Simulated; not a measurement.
# GaSO radical (SMILES [O]1[S][Ga]1): functionals against CCSD(T) at one geometry

A test off equilibrium: a structure displaced at random from a GFN2-xTB minimum is computed at several levels, and each is set against CCSD(T).

Method: single points in def2-TZVPP; program: unnamed code, Gaussian basis.

Correlated methods freeze the cores. Filled d shells of the heavier atoms are correlated. Orbitals are unrestricted.

**1. The starting structure**

SMILES `[O]1[S][Ga]1`, 3 atoms, charge 0, spin multiplicity 2.

Atoms are counted from 1 here; the program's logs count them from 0.

Bond lengths: O1–S2 1.638 Å, O1–Ga3 1.965 Å, S2–Ga3 2.543 Å. Angles: S2–O1–Ga3 89.3°, O1–S2–Ga3 50.6°, O1–Ga3–S2 40.1°.

As a file:

```xyz
3

O     0.5299    0.5473    0.3515
S    -0.8997    0.7969   -0.4072
Ga    0.3292   -1.3829    0.0456
```

**2. CCSD(T)/def2-TZVPP**

File run/in.yaml:

```yaml
crystal:
  periodic: [false, false, false]
  atoms:
    - {symbol: O, position_ang: [0.529900, 0.547300, 0.351500]}
    - {symbol: S, position_ang: [-0.899700, 0.796900, -0.407200]}
    - {symbol: Ga, position_ang: [0.329200, -1.382900, 0.045600]}
basis:
  gaussian: {orbitals: def2-TZVPP}
magnetization: {spin_polarized: true, initial_magnetization: 1}
correlation: {method: ccsd_t}
scf: {omitted_lower_state_checks: [cluster_reference]}
output: {forces: true}
```

The command line of these runs was not kept.

Standard output, shortened:

```text
Functional definition: HF
  name "HF"
  cite "Fock, Z. Phys. 61, 126 (1930) doi:10.1007/BF01340294"
  parent pbe
[...]
772 factors; integrals over basis functions are off by at most 7.8e-4 eV
[...]
mean field -65189.77678744 eV, -2395.6801097208 hartree, gradient 3.8e-6 eV, S^2 0.778683; 7 other end points of the search recorded, 0 dependent functions left out
15 core orbitals not correlated: weight in the atoms' cores, before any rotation towards them, 1.000 or more for the frozen orbitals, at most 0.000 for the correlated occupied ones
reference -65189.77678744 eV, -2395.6801097208 hartree; 13, 12 occupied and 93, 94 virtual orbitals, 772 factors
second order -16.13928804 eV of doubles, -0.00000000 eV of singles
cycle   1  -15.62263819 eV  change    5.2e-1 eV  update   1.3e-1
[...]
cycle  18  -16.40155461 eV  change   -1.7e-7 eV  update   2.1e-7
perturbative correction -0.82791551 eV, -0.0304253339 hartree
[...]
working
Total energy: -65207.00625757 eV, -2396.3132810693 hartree
Atom 0 at     0.529900     0.547300     0.351500 Å, force    -0.300130     0.181157    -0.146218 eV/Å
Atom 1 at    -0.899700     0.796900    -0.407200 Å, force     0.389326    -0.189586     0.194280 eV/Å
Atom 2 at     0.329200    -1.382900     0.045600 Å, force    -0.089196     0.008429    -0.048062 eV/Å
Dipole moment:    -0.015389    -0.338610    -0.042794 e Å
Checks for a lower state left out: cluster_reference
```

It took 2 min on 4 threads, shared host; peak memory 1.9 GiB.

**3. PBE0-D4/def2-TZVPP**

run/in.yaml, as its differences from that of step 2:

```diff
@@ -9,4 +9,3 @@
 magnetization: {spin_polarized: true, initial_magnetization: 1}
-correlation: {method: ccsd_t}
-scf: {omitted_lower_state_checks: [cluster_reference]}
-output: {forces: true}
+hamiltonian: {xc: pbe0, dispersion: d4}
+output: {forces: true, orbitals: {seedname: orbitals}}
```

The log in run was not kept; the run's report gives a total energy of -65248.478667 eV.

Run time: 2.3 s. Hardware: 4 threads, shared host; peak memory 0.3 GiB.

**4. wB97M-V/def2-TZVPP**

run/in.yaml, as its differences from that of step 3:

```diff
@@ -9,3 +9,3 @@
 magnetization: {spin_polarized: true, initial_magnetization: 1}
-hamiltonian: {xc: pbe0, dispersion: d4}
-output: {forces: true, orbitals: {seedname: orbitals}}
+hamiltonian: {xc: {name: wB97M-V}}
+output: {forces: true}
```

Standard output, shortened:

```text
Functional definition: wB97M-V
  name "wB97M-V"
  cite "Mardirossian & Head-Gordon, J. Chem. Phys. 144, 214110 (2016) doi:10.1063/1.4952647"
  cite "Becke, J. Chem. Phys. 107, 8554 (1997) doi:10.1063/1.475007"
  cite "Vydrov & Van Voorhis, J. Chem. Phys. 133, 244103 (2010) doi:10.1063/1.3521275"
  # Of w^i u^j: cxij and so on, Table III.
[...]
  gx(w, u) = 1 - cx + cx01*u + cx10*w
  gss(w, u) = css00 + css04*u^4 + css10*w + css20*w^2 + css43*w^4*u^3
  gos(w, u) = cos00 + cos10*w + (cos20 + cos21*u)*w^2 + (cos60 + cos61*u)*w^6
[...]
      + integral(e_c_pw_mod_opposite_spin*gos(b97_w_opposite, b97_u_opposite)) + vv10(b, c)
845 factors; their error is unknown
153 factors; integrals over basis functions are off by at most 1.3e-5 eV
[...]
mean field -65257.46287750 eV, -2398.1675276510 hartree, gradient 3.4e-5 eV, S^2 0.755274; 1 other end points of the search recorded, 0 dependent functions left out
[...]
reference -65257.46291138 eV, -2398.1675288961 hartree; 28, 27 occupied and 93, 94 virtual orbitals, 845 factors
Total energy: -65257.46291138 eV, -2398.1675288961 hartree
Atom 0 at     0.529900     0.547300     0.351500 Å, force    -0.876399     0.314188    -0.448760 eV/Å
Atom 1 at    -0.899700     0.796900    -0.407200 Å, force     0.938301    -0.236492     0.490591 eV/Å
Atom 2 at     0.329200    -1.382900     0.045600 Å, force    -0.061902    -0.077695    -0.041831 eV/Å
Dipole moment:    -0.012994    -0.374637    -0.045135 e Å
```

It took 16 s on 4 threads, shared host; peak memory 0.6 GiB.

**5. r2SCAN-D4/def2-TZVPP**

run/in.yaml, as its differences from that of step 4:

```diff
@@ -9,3 +9,3 @@
 magnetization: {spin_polarized: true, initial_magnetization: 1}
-hamiltonian: {xc: {name: wB97M-V}}
+hamiltonian: {xc: r2scan, dispersion: d4}
 output: {forces: true}
```

Standard output, shortened:

```text
Functional definition: r2SCAN
  name "r2SCAN"
  cite "Furness, Kaplan, Ning, Perdew & Sun, J. Phys. Chem. Lett. 11, 8208 (2020) doi:10.1021/acs.jpclett.0c02405"
  cite "Furness, Kaplan, Ning, Perdew & Sun, J. Phys. Chem. Lett. 11, 9248 (2020) doi:10.1021/acs.jpclett.0c03077"
  parent r2scan
[...]
803 factors; their error is unknown
[...]
mean field -65259.25786966 eV, -2398.2334923964 hartree, gradient 3.9e-5 eV, S^2 0.759167; 4 other end points of the search recorded, 0 dependent functions left out
[...]
reference -65259.25788028 eV, -2398.2334927866 hartree; 28, 27 occupied and 93, 94 virtual orbitals, 803 factors
Total energy: -65259.27192177 eV, -2398.2340088019 hartree
Atom 0 at     0.529900     0.547300     0.351500 Å, force    -0.502367     0.398413    -0.235088 eV/Å
Atom 1 at    -0.899700     0.796900    -0.407200 Å, force     0.705953    -0.398083     0.346772 eV/Å
Atom 2 at     0.329200    -1.382900     0.045600 Å, force    -0.203586    -0.000329    -0.111684 eV/Å
Dipole moment:    -0.006100    -0.310195    -0.034817 e Å
```

Run time: 6.5 s. Hardware: 4 threads, shared host; peak memory 0.27 GiB.

**6. PBE-D4/def2-TZVPP**

run/in.yaml, as its differences from that of step 5:

```diff
@@ -9,3 +9,3 @@
 magnetization: {spin_polarized: true, initial_magnetization: 1}
-hamiltonian: {xc: r2scan, dispersion: d4}
+hamiltonian: {xc: pbe, dispersion: d4}
 output: {forces: true}
```

The log in run was not kept; the run's report gives a total energy of -65247.006110 eV.

It took 2.5 s on 4 threads, shared host; peak memory 0.23 GiB.

**7. revPBE-D4/def2-TZVPP**

run/in.yaml, as its differences from that of step 6:

```diff
@@ -9,3 +9,3 @@
 magnetization: {spin_polarized: true, initial_magnetization: 1}
-hamiltonian: {xc: pbe, dispersion: d4}
+hamiltonian: {xc: {name: revPBE}, dispersion: d4}
 output: {forces: true}
```

The log in run was not kept; the run's report gives a total energy of -65255.282294 eV.

It took 2.5 s on 4 threads, shared host; peak memory 0.23 GiB.

**8. CAM-B3LYP-D4/def2-TZVPP**

run/in.yaml, as its differences from that of step 7:

```diff
@@ -9,3 +9,3 @@
 magnetization: {spin_polarized: true, initial_magnetization: 1}
-hamiltonian: {xc: {name: revPBE}, dispersion: d4}
+hamiltonian: {xc: {name: CAM-B3LYP}, dispersion: d4}
 output: {forces: true}
```

The log in run was not kept; the run's report gives a total energy of -65264.212863 eV.

Wall time 3.2 s (4 threads, shared host); peak memory 0.36 GiB.

**9. Side by side**

| method | RMS force component (eV/Å) | RMS error against CCSD(T) (eV/Å) | angle to CCSD(T) forces (°) | dipole (D) |
| --- | --- | --- | --- | --- |
| CCSD(T) | 0.205 | 0 | 0 | 1.64 |
| PBE0-D4 | 0.542 | 0.340 | 8.3 | 1.70 |
| wB97M-V | 0.501 | 0.306 | 14.1 | 1.81 |
| r2SCAN-D4 | 0.380 | 0.176 | 5.7 | 1.50 |
| PBE-D4 | 0.324 | 0.271 | 56.4 | 1.54 |
| revPBE-D4 | 0.370 | 0.373 | 74.8 | 1.51 |
| CAM-B3LYP-D4 | 0.526 | 0.337 | 18.5 | 1.86 |

Energy less the free neutral atoms in their ground states at the same level (atoms from separate runs):

Differences are taken before rounding.

| method | rung | energy less atoms (kJ/mol) | from CCSD(T) (kJ/mol) |
| --- | --- | --- | --- |
| PBE-D4 | GGA | -840.3 | -110.6 |
| revPBE-D4 | GGA | -798.2 | -68.5 |
| r2SCAN-D4 | meta-GGA | -793.0 | -63.3 |
| PBE0-D4 | hybrid | -769.0 | -39.3 |
| CAM-B3LYP-D4 | range-separated hybrid | -762.4 | -32.7 |
| wB97M-V | range-separated hybrid | -774.9 | -45.2 |
| Hartree-Fock | wavefunction | -364.9 | +364.8 |
| MP2 | wavefunction | -779.4 | -49.6 |
| CCSD | wavefunction | -689.2 | +40.5 |
| CCSD(T) | wavefunction | -729.7 | 0 |

What each level took, beside its miss in the forces (shared host):

| method | time | RMS force error (eV/Å) |
| --- | --- | --- |
| CCSD(T) | 2 min | 0 |
| PBE0-D4 | 2.3 s | 0.340 |
| wB97M-V | 16 s | 0.306 |
| r2SCAN-D4 | 6.5 s | 0.176 |
| PBE-D4 | 2.5 s | 0.271 |
| revPBE-D4 | 2.5 s | 0.373 |
| CAM-B3LYP-D4 | 3.2 s | 0.337 |

**10. Outcome**

| quantity | value |
| --- | --- |
| energy less free atoms, CCSD(T)/def2-TZVPP | -729.7 kJ/mol |
| RMS force component | 0.205 to 0.542 eV/Å over the methods |
| RMS force error | PBE0-D4 0.340, wB97M-V 0.306, r2SCAN-D4 0.176, PBE-D4 0.271, revPBE-D4 0.373, CAM-B3LYP-D4 0.337 eV/Å |
| HOMO and LUMO, PBE0-D4 | -6.71 and -3.39 eV |
| T1 diagnostic | 0.021 |

What this shows: Against CCSD(T) the functionals' energies less atoms differ by -110.6 to -32.7 kJ/mol, PBE-D4 by -110.6 kJ/mol. A larger basis would deepen the CCSD(T) value, while the functionals are nearly converged already, so the order here is not reliable. The forces of r2SCAN-D4 come nearest to CCSD(T), those of revPBE-D4 are farthest.
